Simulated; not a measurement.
# InAs: Re on a In site, part 2 of 4

Aim: put Re on a In site into a supercell of InAs, relax it, and see where its spin, its levels and any extra charge sit.

DFT PBE, scalar-relativistic, plane waves, PAW. The steps go on from the part before.

**3. Relaxing the defect cell**

The COD entry's cell or inner coordinates are ideal or old and differ from later refinements, so a difference from it is no clean test against experiment.

Atoms within 3.2 Å of the site are nudged at random by about 0.03 Å and given small starting moments, so that symmetry and spin can break.

input.yaml, as its differences from that of step 2:

```diff
@@ -6,3 +6,3 @@
   atoms:
-    - { symbol: In, position: [0.0, 0.0, 0.0] }
+    - { symbol: Re, position: [-0.0017618268, 0.0003109303, 0.0004044816], spin: 0.5 }
     - { symbol: In, position: [0.0, 0.0, 0.333333] }
@@ -33,5 +33,5 @@
     - { symbol: In, position: [0.666667, 0.666667, 0.666667] }
-    - { symbol: As, position: [0.083333, 0.083333, 0.083333] }
+    - { symbol: As, position: [0.0850511627, 0.0880830108, 0.0824893732], spin: 0.5 }
     - { symbol: As, position: [0.083333, 0.083333, 0.416667] }
-    - { symbol: As, position: [0.083333, 0.083333, 0.75] }
+    - { symbol: As, position: [0.0812471569, 0.0824417478, 0.7506705419], spin: 0.5 }
     - { symbol: As, position: [0.083333, 0.416667, 0.083333] }
@@ -39,3 +39,3 @@
     - { symbol: As, position: [0.083333, 0.416667, 0.75] }
-    - { symbol: As, position: [0.083333, 0.75, 0.083333] }
+    - { symbol: As, position: [0.086727664, 0.7461349012, 0.0852820179], spin: 0.5 }
     - { symbol: As, position: [0.083333, 0.75, 0.416667] }
@@ -51,3 +51,3 @@
     - { symbol: As, position: [0.416667, 0.75, 0.75] }
-    - { symbol: As, position: [0.75, 0.083333, 0.083333] }
+    - { symbol: As, position: [0.7492983892, 0.0879611721, 0.0801077389], spin: 0.5 }
     - { symbol: As, position: [0.75, 0.083333, 0.416667] }
@@ -60,2 +60,4 @@
     - { symbol: As, position: [0.75, 0.75, 0.75] }
+magnetization:
+  spin_polarized: true
 basis:
@@ -73,5 +75,10 @@
   stress: false
-  eigenvalues: true
+  eigenvalues: false
   bader: false
-  write_density: true
+  write_density: false
   volumetric_format: npy
+  populations: true
+relax:
+  adjacent_minimum: "off"
+  max_steps: 25
+  f_tol: 0.05
```

Command:

```console
> dft run input.yaml --threads 8 --pin off --max-ram 16384MiB --backend cpu --events-out ev --progress --plain --runs-dir out
```

The log of the run:

```text
settings of this run that can trade accuracy for cost: output.eigenvalues: false. Do not mix this run's numbers with those of runs without the same settings; the input reference describes each key
Warning: RAYON_NUM_THREADS=8 ignored (pool sized by the plan → 8); use --threads N
Engine: dft, x86_64-unknown-linux-gnu
[... 1 set-up line as earlier in the session ...]
Pseudopotential: Re, paw, valence charge 15, recommended cutoff 420 eV (normal), Re.paw
[... 3 set-up lines as earlier in the session ...]
  parameter kappa = 0.804
  parameter beta = 0.06672455060314922
  exchange = pbe_x(kappa = kappa, mu = beta*pi^2/3)
  correlation = pbe_c(beta = beta)
Crystal: 54 atoms, lattice volume = 1484.402 Å³
Basis set: ecut = 420 eV, 29003 PW (Γ), exchange–correlation on 180×180×180 points (8 copies of the dense FFT grid, shifted against one another)
Bands: 457, of which v1, the nominal top of the filled ones, is band 379 counted from 1 (378 counted from 0)
Symmetry: 1 space group operations
Space group: P1 (ITA 1), of the structure as read, at distance tolerance 1.1e-4 Å
Magnetic group: BNS 1.1 (UNI 1), of the structure as read, at distance tolerance 1.1e-4 Å
k-points: 1
Non-local potential: Re, projectors of the file, l = 0: 3, l = 1: 2, l = 2: 2, l = 3: 1
Non-local potential: In, projectors of the file, l = 0: 2, l = 1: 2, l = 2: 2, l = 3: 2
Non-local potential: As, projectors of the file, l = 0: 2, l = 1: 2, l = 2: 3, l = 3: 1
PAW form: soft (Blöchl's): semilocal exchange-correlation on the pseudo side does not see the compensation charge
PAW one-centre angular grid: Re, 590 points (default); XC on 64 Gauss nodes
PAW one-centre angular grid: In, 590 points (default); XC on 64 Gauss nodes
PAW one-centre angular grid: As, 590 points (default); XC on 64 Gauss nodes
Initial density: superposition of atomic densities (chi_scale 0.1, normalization cell)
Starting moments: Σ|m| = 2.5 μB on 5 of 54 sites
Initial wavefunctions: pseudopotential atomic-orbital guess
Functional: x = pbe(κ = 0.804, μ = 0.2195149727645171), c = pbe(β = 0.06672455060314922)
SCF iter   1: F=—  HF=-287528.997270 eV  |F-HF|=—  |Δ(HF+E_count)|=         —  Δρ=1.80e-2 (↑1.80e-2 ↓1.78e-2)  dr2=3.30e1  dr2_m=1.67e-1  M=1.912 μB ∫|m|=1.982 μB  β_m=0.30  ethr=3.10e-3  ⟨swp⟩=6.0  Hψ=3187  notcnv=0  defer=32
Mixer restart at iter 1: flushing history
preconditioner: auto → Resta (q_TF=auto, 2.439 Å⁻¹)  ε∞=3.5  [insulator: Δε(μ)=0.132 eV  Ē_g=13.308 eV  σ=0.050 eV  W_gap=0.94  n_scr=338 (ndim 8)  ℏωp=21.1 eV  f_vac=0.006  D(μ)=5.83/eV (n_scr^D=14)  ε∞_Penn≈3.5]
spin=Collinear: Resta preconditioning applied to the charge; magnetization (m = ρ↑ − ρ↓) channel mixes plain (no charge-response kernel on spin).
SCF iter   2: F=—  HF=-287524.873708 eV  |F-HF|=—  |Δ(HF+E_count)|=    4.12e0  Δρ=1.28e-2 (↑1.28e-2 ↓1.27e-2)  dr2=1.39e1  dr2_m=7.83e-2  M=1.898 μB ∫|m|=1.931 μB  β_m=0.56  ethr=3.10e-3  ⟨swp⟩=2.0  Hψ=1068  notcnv=0  defer=138
SCF iter   3: F=—  HF=-287524.524572 eV  |F-HF|=—  |Δ(HF+E_count)|=   3.49e-1  Δρ=4.10e-3 (↑3.67e-3 ↓4.10e-3)  dr2=1.06e0  dr2_m=7.73e-3  M=1.608 μB ∫|m|=1.662 μB  β_m=0.63  ethr=1.83e-3  ⟨swp⟩=3.0  Hψ=1135  notcnv=0  defer=138
SCF iter   4: F=—  HF=-287524.728727 eV  |F-HF|=—  |Δ(HF+E_count)|=   2.04e-1  Δρ=1.48e-3 (↑1.37e-3 ↓1.48e-3)  dr2=1.63e-1  dr2_m=2.81e-3  M=1.661 μB ∫|m|=1.757 μB  β_m=0.74  ethr=1.40e-4  ⟨swp⟩=3.0  Hψ=1842  notcnv=0  defer=136
SCF iter   5: F=—  HF=-287524.820325 eV  |F-HF|=—  |Δ(HF+E_count)|=         —  Δρ=2.48e-3 (↑1.46e-3 ↓2.48e-3)  dr2=1.44e-1  dr2_m=4.37e-2  M=1.934 μB ∫|m|=2.201 μB  β_m=0.74  ethr=2.15e-5  ⟨swp⟩=2.0  Hψ=1154  notcnv=0  defer=136
SCF iter   6: F=—  HF=-287524.832296 eV  |F-HF|=—  |Δ(HF+E_count)|=   1.20e-2  Δρ=6.06e-4 (↑6.06e-4 ↓4.49e-4)  dr2=5.21e-2  dr2_m=9.80e-4  M=1.884 μB ∫|m|=2.184 μB  β_m=0.72  ethr=1.90e-5  ⟨swp⟩=2.0  Hψ=1384  notcnv=0  defer=136
SCF iter   7: F=—  HF=-287524.841082 eV  |F-HF|=—  |Δ(HF+E_count)|=   8.79e-3  Δρ=8.87e-4 (↑4.99e-4 ↓8.87e-4)  dr2=1.88e-2  dr2_m=5.28e-3  M=1.949 μB ∫|m|=2.308 μB  β_m=0.75  ethr=6.88e-6  ⟨swp⟩=2.0  Hψ=1818  notcnv=0  defer=135
SCF iter   8: F=—  HF=-287524.843190 eV  |F-HF|=—  |Δ(HF+E_count)|=   2.11e-3  Δρ=6.76e-4 (↑3.55e-4 ↓6.76e-4)  dr2=9.98e-3  dr2_m=3.06e-3  M=1.953 μB ∫|m|=2.337 μB  β_m=0.73  ethr=2.48e-6  ⟨swp⟩=2.0  Hψ=1344  notcnv=0  defer=135
SCF iter   9: F=—  HF=-287524.843961 eV  |F-HF|=—  |Δ(HF+E_count)|=   7.72e-4  Δρ=3.66e-4 (↑1.74e-4 ↓3.66e-4)  dr2=3.11e-3  dr2_m=8.57e-4  M=1.957 μB ∫|m|=2.369 μB  β_m=0.86  ethr=1.32e-6  ⟨swp⟩=2.0  Hψ=1672  notcnv=0  defer=135
SCF iter  10: F=—  HF=-287524.844010 eV  |F-HF|=—  |Δ(HF+E_count)|=   4.89e-5  Δρ=1.27e-4 (↑4.86e-5 ↓1.27e-4)  dr2=4.01e-4  dr2_m=9.19e-5  M=1.958 μB ∫|m|=2.385 μB  β_m=0.93  ethr=4.10e-7  ⟨swp⟩=2.0  Hψ=1674  notcnv=0  defer=135
SCF iter  11: F=—  HF=-287524.844017 eV  |F-HF|=—  |Δ(HF+E_count)|=   6.64e-6  Δρ=3.35e-5 (↑2.18e-5 ↓3.35e-5)  dr2=2.30e-5  dr2_m=7.09e-6  M=1.958 μB ∫|m|=2.389 μB  β_m=0.91  ethr=5.30e-8  ⟨swp⟩=2.0  Hψ=1674  notcnv=0  defer=135
SCF iter  12: F=—  HF=-287524.844022 eV  |F-HF|=—  |Δ(HF+E_count)|=   4.92e-6  Δρ=2.14e-5 (↑5.38e-6 ↓2.14e-5)  dr2=2.11e-5  dr2_m=1.36e-6  M=1.958 μB ∫|m|=2.390 μB  β_m=0.96  ethr=3.03e-9  ⟨swp⟩=1.0  Hψ=2596  notcnv=0
SCF iter  13: F=-287524.844021 eV  HF=-287524.844022 eV  |F-HF|=1.01e-6  |Δ(HF+E_count)|=   7.31e-7  Δρ=1.12e-5 (↑2.48e-6 ↓1.12e-5)  dr2=2.10e-6  dr2_m=4.68e-7  M=1.958 μB ∫|m|=2.391 μB  ethr=2.78e-9  ⟨swp⟩=3.0  Hψ=2299  notcnv=0
SCF 1 converged in 13 iterations: F = -287524.844021 eV  dr2 = 2.10e-6
relax step   1: F+E_penalty+E_count = -287524.84402124 eV  Δ(F+E_penalty+E_count) = +0.000e0 eV  max|allowed force component| = 1.683e0 eV/Å  Δτ_max = 0.0000 Å  (13 SCF iters, dr2 threshold 6.25e-5 eV, accepted)
[... 15 lines left out ...]
relax step   2: F+E_penalty+E_count = -287526.31407384 eV  Δ(F+E_penalty+E_count) = -1.470e0 eV  max|allowed force component| = 7.185e-1 eV/Å  Δτ_max = 0.1973 Å  (7 SCF iters, dr2 threshold 1.00e-4 eV, accepted)
[... 30 lines left out ...]
relax step   5: F+E_penalty+E_count = -287526.51618327 eV  Δ(F+E_penalty+E_count) = -8.855e-6 eV  max|allowed force component| = 2.169e-2 eV/Å  Δτ_max = 0.0000 Å  (4 SCF iters, accepted)
SCF converged after 4 iterations
Magnetization: 1.9999 μB (380.0000 up, 378.0000 down)
Absolute magnetization: 2.3031 μB (∫|ρ↑−ρ↓|, with the PAW one-centre terms)
Spin contamination: 0.0112 ħ² per cell (⟨S²⟩ above its minimum at these occupations)
Per-site moments (μB) at R_I (Å): [(0.6240350645384004, 0.9773927297713866), (0.013582737305669756, 1.074771414702016), (0.01355508507589882, 1.0747703092884682), (0.013523133370066536, 1.074741529326579), (-0.00011872481523644986, 1.0750457259957793), (0.013510862222826554, 1.0747571076146336), (0.013557231668649477, 1.0747491507732503), (0.013556239384792725, 1.0748285291642277), (0.0030010300563854935, 1.0728597328909681), (0.013523103390910944, 1.074766584164783), (-0.00011812968644364529, 1.075190939017714), (0.013524406164543007, 1.0748061217428293), (-0.0001191992799333133, 1.0749617508525489), (-0.00011871466456349106, 1.0751984108509218), (-0.0005668688649900507, 1.072426950400026), (0.01352083985386822, 1.0747374804996488), (-0.0005670541474402551, 1.072454289340452), (-0.0005671568493624982, 1.0724326852628996), (0.013541785211710356, 1.074777131743093), (0.01356445545828586, 1.0748356774946757), (0.003004359495843769, 1.0729453968448766), (0.01350271423452338, 1.0747355471127242), (-0.0005675503058764186, 1.0724235287805526), (-0.0005679888939399023, 1.0724783475660769), (0.0029948269761782362, 1.0728837205254138), (-0.0005659465140781819, 1.0724733131904114), (0.0029937156748821134, 1.0729871788243317), (0.007249855137757841, 0.9774205526372874), (-0.004106673364169618, 1.0806881482498698), (0.0072325969125592166, 0.977467076575047), (-0.004118806042012318, 1.0808028887290275), (-0.004117882640976205, 1.080700156051525), (0.02418139420910684, 1.074741529326579), (0.0072401778782019074, 0.9773927297713866), (0.02421585808827311, 1.0747719645385938), (0.02418606323819585, 1.0747491507732503), (-0.004117124551975997, 1.080749921179168), (-0.0041182834404144405, 1.0807438305953698), (0.02421669670011551, 1.0747673353484006), (-0.004107598086945306, 1.0807315661195986), (-0.00021968808777371877, 1.0724948978134916), (-0.00022225668367928936, 1.072426950400026), (0.024123369496474596, 1.074766584164783), (-0.00022706830646244876, 1.072454289340452), (0.02411640996250255, 1.0747374804996488), (0.007226885507075168, 0.9775016980053116), (0.024217596720308487, 1.074771414702016), (0.024201671235902115, 1.0748112924903532), (0.024107407261819758, 1.074771938022617), (-0.00022630658787687555, 1.0724235287805526), (0.024106559941376712, 1.0747355471127242), (0.02408736726529274, 1.0747681998787393), (0.02412040926909651, 1.0748414426908734), (-0.0025518659732507755, 1.0728597328909681)]
Free energy (F): -287526.516183 eV
Harris-Foulkes:  -287526.516183 eV  (|F-HF|=8.51e-8)
Internal energy: -287526.516099 eV  (E = F + TS)
E sigma→0 (E₀):  -287526.516141 eV
Entropy (-TS):   -0.000084 eV (-0.002 meV/atom)
Fermi energy:    8.047629 eV
--- Per-component energies (eV) ---
  E_band       = -8511.898085
  E_kinetic    = 9699.198937
  E_local      = -88905.169485  (includes V_loc(G=0)·N_el)
  E_nonlocal   = -8500.456635
  E_hartree    = 43017.250298
  E_xc         = -8148.190501
  E_vxc        = -5037.315561  (∫ρ·V_xc dr)
  E_paw        = -166261.024809  (= ΣΔE_a)
  E_vpaw       = -1802.662545  (= ΣTr[D̂ρ^β])
  E_aug_tail   = 0.000837  (compensation charges beyond the density's cutoff)
  E_ewald      = -68428.124742
  E_smearing   = -0.000084  (= −TS)
  E_closure    = -0.000000  (closes the sum)
  Σ components = -287526.516183   (vs F -287526.516183, Δ=0.00e0)
--- Forces (eV/Å), atoms counted from 1 ---
  atom   1  Re     0.00148450    -0.00197187     0.00270500
  atom   2  In    -0.00371338    -0.00350953     0.00197020
  atom   3  In     0.00482763     0.00377166     0.00080009
  atom   4  In    -0.00417949     0.00072992    -0.00511133
  atom   5  In    -0.00051330    -0.00122561     0.00260459
  atom   6  In    -0.00262154     0.00295784    -0.00348077
  atom   7  In     0.00447556     0.00150605     0.00402204
  atom   8  In    -0.00006239    -0.00396775     0.00354530
  atom   9  In    -0.00179287     0.00195534     0.00048681
  atom  10  In     0.00119419    -0.00428666    -0.00463394
  atom  11  In    -0.00214352     0.00152679     0.00077809
  atom  12  In     0.00367746    -0.00141046    -0.00387335
  atom  13  In     0.00139069    -0.00019110    -0.00145157
  atom  14  In     0.00156150     0.00251642     0.00076385
  atom  15  In    -0.00118821    -0.00083512    -0.00566628
  atom  16  In     0.00523742    -0.00447838    -0.00224546
  atom  17  In    -0.00077656    -0.00379011    -0.00021380
  atom  18  In     0.00429721    -0.00105909     0.00176383
  atom  19  In     0.00022835     0.00407907     0.00492640
  atom  20  In    -0.00394594     0.00007888     0.00323003
  atom  21  In     0.00223498    -0.00072439    -0.00083454
  atom  22  In    -0.00554136     0.00622451    -0.00225811
  atom  23  In    -0.00468530    -0.00070224    -0.00136228
  atom  24  In     0.00035669     0.00394431     0.00091298
  atom  25  In     0.00085259     0.00160616    -0.00213977
  atom  26  In     0.00040998    -0.00107348     0.00509144
  atom  27  In    -0.00053683    -0.00243161     0.00072730
  atom  28  As     0.02031755     0.02083174     0.01980378
  atom  29  As     0.00059859     0.00006101    -0.00145202
  atom  30  As    -0.01921173    -0.01922449     0.01947660
  atom  31  As     0.00091435    -0.00201274    -0.00024981
  atom  32  As     0.00305630    -0.00017915    -0.00135787
  atom  33  As    -0.00129083    -0.00016328     0.00247820
  atom  34  As    -0.02121380     0.02109528    -0.02168526
  atom  35  As     0.00189812     0.00105575    -0.00145335
  atom  36  As    -0.00255565    -0.00109073    -0.00005910
  atom  37  As    -0.00151569     0.00013097     0.00078333
  atom  38  As    -0.00099255     0.00256868    -0.00105597
  atom  39  As    -0.00091716    -0.00086948     0.00184539
  atom  40  As     0.00016788     0.00083954     0.00326931
  atom  41  As     0.00034388    -0.00056916     0.00165205
  atom  42  As    -0.00194040    -0.00083991     0.00156710
  atom  43  As    -0.00134557     0.00226920     0.00130532
  atom  44  As     0.00049951     0.00140517    -0.00048290
  atom  45  As    -0.00205471     0.00154687     0.00049449
  atom  46  As     0.01959909    -0.01988089    -0.01978677
  atom  47  As     0.00102578     0.00031832    -0.00064540
  atom  48  As    -0.00220984    -0.00248414    -0.00077206
  atom  49  As     0.00307380    -0.00128463     0.00025405
  atom  50  As     0.00153843    -0.00040538    -0.00099947
  atom  51  As     0.00039249    -0.00248006     0.00016045
  atom  52  As     0.00046336    -0.00007809    -0.00337216
  atom  53  As     0.00143334     0.00221053    -0.00210413
  atom  54  As    -0.00060171    -0.00200813     0.00132905
  max |Σ_I F_I| component: 2.36e-6 eV/Å
--- Relaxed structure (5 steps of the walk, 5 accepted, 0 SCFs on fresh bases) ---
  F+E_penalty+E_count = -287526.51618327 eV   max|allowed force component| = 2.169e-2 eV/Å
  atoms:
    - { symbol: Re, position: [-4.842225026437973e-6, 0.00010373694773392603, -5.63136333446154e-5] }
    - { symbol: In, position: [-0.0015922079229130747, -0.0015534249657447152, 0.33444881396050147] }
    - { symbol: In, position: [-0.0015687630741738118, -0.0015480650963700154, 0.6686699981345946] }
    - { symbol: In, position: [-0.0015160845855972382, 0.33469691224255227, -0.001566250559786847] }
    - { symbol: In, position: [9.781326323787809e-6, 0.3332243049895536, 0.3334890930674683] }
    - { symbol: In, position: [-0.0015107718130478176, 0.3346852952694013, 0.6686127605694541] }
    - { symbol: In, position: [-0.0014997857730775777, 0.6685375116035888, -0.0015314095387913285] }
    - { symbol: In, position: [-0.0015619743812200215, 0.6686456315660902, 0.334431082204853] }
    - { symbol: In, position: [-0.0012367574894894817, 0.6672734731103789, 0.6669716435368853] }
    - { symbol: In, position: [0.33459606021659083, -0.0015077252535732888, -0.0015718601675557275] }
    - { symbol: In, position: [0.33317137538586694, 9.745259535512418e-5, 0.33345924054235715] }
    - { symbol: In, position: [0.33462340073491803, -0.0013689273122849677, 0.6685173931100712] }
    - { symbol: In, position: [0.33338705236148924, 0.333300888250187, 4.187150238271764e-5] }
    - { symbol: In, position: [0.3332685867672608, 0.3334947878582245, 0.3332217447002639] }
    - { symbol: In, position: [0.3349228457115879, 0.33501775822164037, 0.6651236582707054] }
    - { symbol: In, position: [0.334666101749933, 0.6687229066679059, -0.0017595489440655476] }
    - { symbol: In, position: [0.33493279929637676, 0.6651099792882941, 0.33489605619111573] }
    - { symbol: In, position: [0.3349088635465778, 0.665150722483361, 0.6650913070841752] }
    - { symbol: In, position: [0.6685254442836066, -0.0015045472085020717, -0.0014350084752498549] }
    - { symbol: In, position: [0.6685099234989362, -0.0013705744562442779, 0.3344521369415641] }
    - { symbol: In, position: [0.667198097688772, -0.0010967061691464774, 0.6669849274280435] }
    - { symbol: In, position: [0.6685267689794387, 0.3348433253773542, -0.0016433639534656486] }
    - { symbol: In, position: [0.6651034546239903, 0.3350367378660625, 0.33486027763623016] }
    - { symbol: In, position: [0.6651246251403219, 0.33493439935772107, 0.6651439978558837] }
    - { symbol: In, position: [0.6670811933239749, 0.6672330021386852, -0.0012422770731564947] }
    - { symbol: In, position: [0.6650985939216318, 0.6651326725787443, 0.3349089382542759] }
    - { symbol: In, position: [0.667126863412645, 0.6671811074610305, 0.6669559146685957] }
    - { symbol: As, position: [0.07557718503484098, 0.07568713583118972, 0.07542403824062172] }
    - { symbol: As, position: [0.08258200603184443, 0.08262763427643757, 0.4173937069052847] }
    - { symbol: As, position: [0.07560952466347973, 0.07566998888379886, 0.773287125089684] }
    - { symbol: As, position: [0.08277002783042559, 0.41725419732461394, 0.08284525334199827] }
    - { symbol: As, position: [0.08267597299006182, 0.41735885767088776, 0.41730816309097435] }
    - { symbol: As, position: [0.08514354195595447, 0.4165783564079876, 0.7492514136862856] }
    - { symbol: As, position: [0.07562486289736581, 0.7734644178156385, 0.07542631597274974] }
    - { symbol: As, position: [0.08517590491902693, 0.7492589503446381, 0.41628122214090607] }
    - { symbol: As, position: [0.08514655597007448, 0.7492638135296549, 0.749283989115281] }
    - { symbol: As, position: [0.4172520909332479, 0.08269616185779305, 0.08283587858089259] }
    - { symbol: As, position: [0.4172232674733755, 0.08289205760701607, 0.41723557705799297] }
    - { symbol: As, position: [0.4164894662594918, 0.08523936351359362, 0.7492414418955815] }
    - { symbol: As, position: [0.4172620713449252, 0.4174476448495523, 0.08262177577593727] }
    - { symbol: As, position: [0.416423348568056, 0.4164352313762541, 0.41644514442633945] }
    - { symbol: As, position: [0.41645372047357304, 0.41649112073017963, 0.7507781043226978] }
    - { symbol: As, position: [0.4163877829949351, 0.7493044319099211, 0.08512415175250398] }
    - { symbol: As, position: [0.41641585063777153, 0.7507805814917337, 0.41640725065139916] }
    - { symbol: As, position: [0.41642985680671885, 0.7494360188107407, 0.7490594623603799] }
    - { symbol: As, position: [0.7733305984998116, 0.07579055381967276, 0.07546364725540988] }
    - { symbol: As, position: [0.7492213735176855, 0.08526575259347768, 0.4163091975213313] }
    - { symbol: As, position: [0.7492335238213501, 0.08518312641280545, 0.7493658351071062] }
    - { symbol: As, position: [0.7492898209776087, 0.41653418513203005, 0.08509142293765382] }
    - { symbol: As, position: [0.7507265677792521, 0.41646286411840805, 0.41646929379087194] }
    - { symbol: As, position: [0.7492984939837947, 0.4165064702567499, 0.7491765479338649] }
    - { symbol: As, position: [0.7493112818178775, 0.7493029764553927, 0.08513035464384577] }
    - { symbol: As, position: [0.7492313126101228, 0.7494211312375402, 0.4162482168570134] }
    - { symbol: As, position: [0.749986890501631, 0.7501071025302942, 0.7499757997313876] }
--- Löwdin populations: 54 sites ---
  site symbol       q [e]    m [muB]
     0     Re     14.5893     0.9595
     1     In     12.6877     0.0440
     2     In     12.6877     0.0440
     3     In     12.6876     0.0439
     4     In     12.6719    -0.0011
     5     In     12.6876     0.0439
     6     In     12.6876     0.0440
     7     In     12.6877     0.0440
     8     In     12.6571     0.0001
     9     In     12.6876     0.0439
    10     In     12.6719    -0.0011
    11     In     12.6876     0.0439
    12     In     12.6719    -0.0011
    13     In     12.6719    -0.0011
    14     In     12.6606    -0.0024
    15     In     12.6876     0.0439
    16     In     12.6606    -0.0024
    17     In     12.6606    -0.0024
    18     In     12.6877     0.0440
    19     In     12.6877     0.0440
    20     In     12.6571     0.0001
    21     In     12.6876     0.0439
    22     In     12.6606    -0.0024
    23     In     12.6606    -0.0024
    24     In     12.6571     0.0001
    25     In     12.6606    -0.0024
    26     In     12.6571     0.0001
    27     As     15.2014     0.0065
    28     As     15.2925    -0.0085
    29     As     15.2014     0.0065
    30     As     15.2924    -0.0085
    31     As     15.2924    -0.0085
    32     As     15.3034     0.0437
    33     As     15.2017     0.0065
    34     As     15.3034     0.0438
    35     As     15.3034     0.0437
    36     As     15.2924    -0.0085
    37     As     15.2924    -0.0085
    38     As     15.3034     0.0438
    39     As     15.2924    -0.0085
    40     As     15.3209     0.0004
    41     As     15.3209     0.0004
    42     As     15.3034     0.0436
    43     As     15.3209     0.0004
    44     As     15.3034     0.0436
    45     As     15.2017     0.0065
    46     As     15.3034     0.0438
    47     As     15.3034     0.0438
    48     As     15.3034     0.0436
    49     As     15.3209     0.0004
    50     As     15.3034     0.0436
    51     As     15.3034     0.0436
    52     As     15.3034     0.0436
    53     As     15.3231    -0.0039
  spilling = 0.001413 (of n_electrons = 758.000000)
settings of this run that can trade accuracy for cost: output.eigenvalues: false. Do not mix this run's numbers with those of runs without the same settings; the input reference describes each key
```

Wall time 76 s (8 threads of Intel Xeon Platinum 8488C (Sapphire Rapids), shared host); peak memory 3.9 GiB.

```
step  energy from step 1 (eV)  largest force component (eV/Å)
   1                    0.000                           1.683
   2                   -1.470                           0.718
   3                   -1.589                           0.562
   4                   -1.672                           0.021
   5                   -1.672                           0.022
```

(Continued in part 3 of 4.)
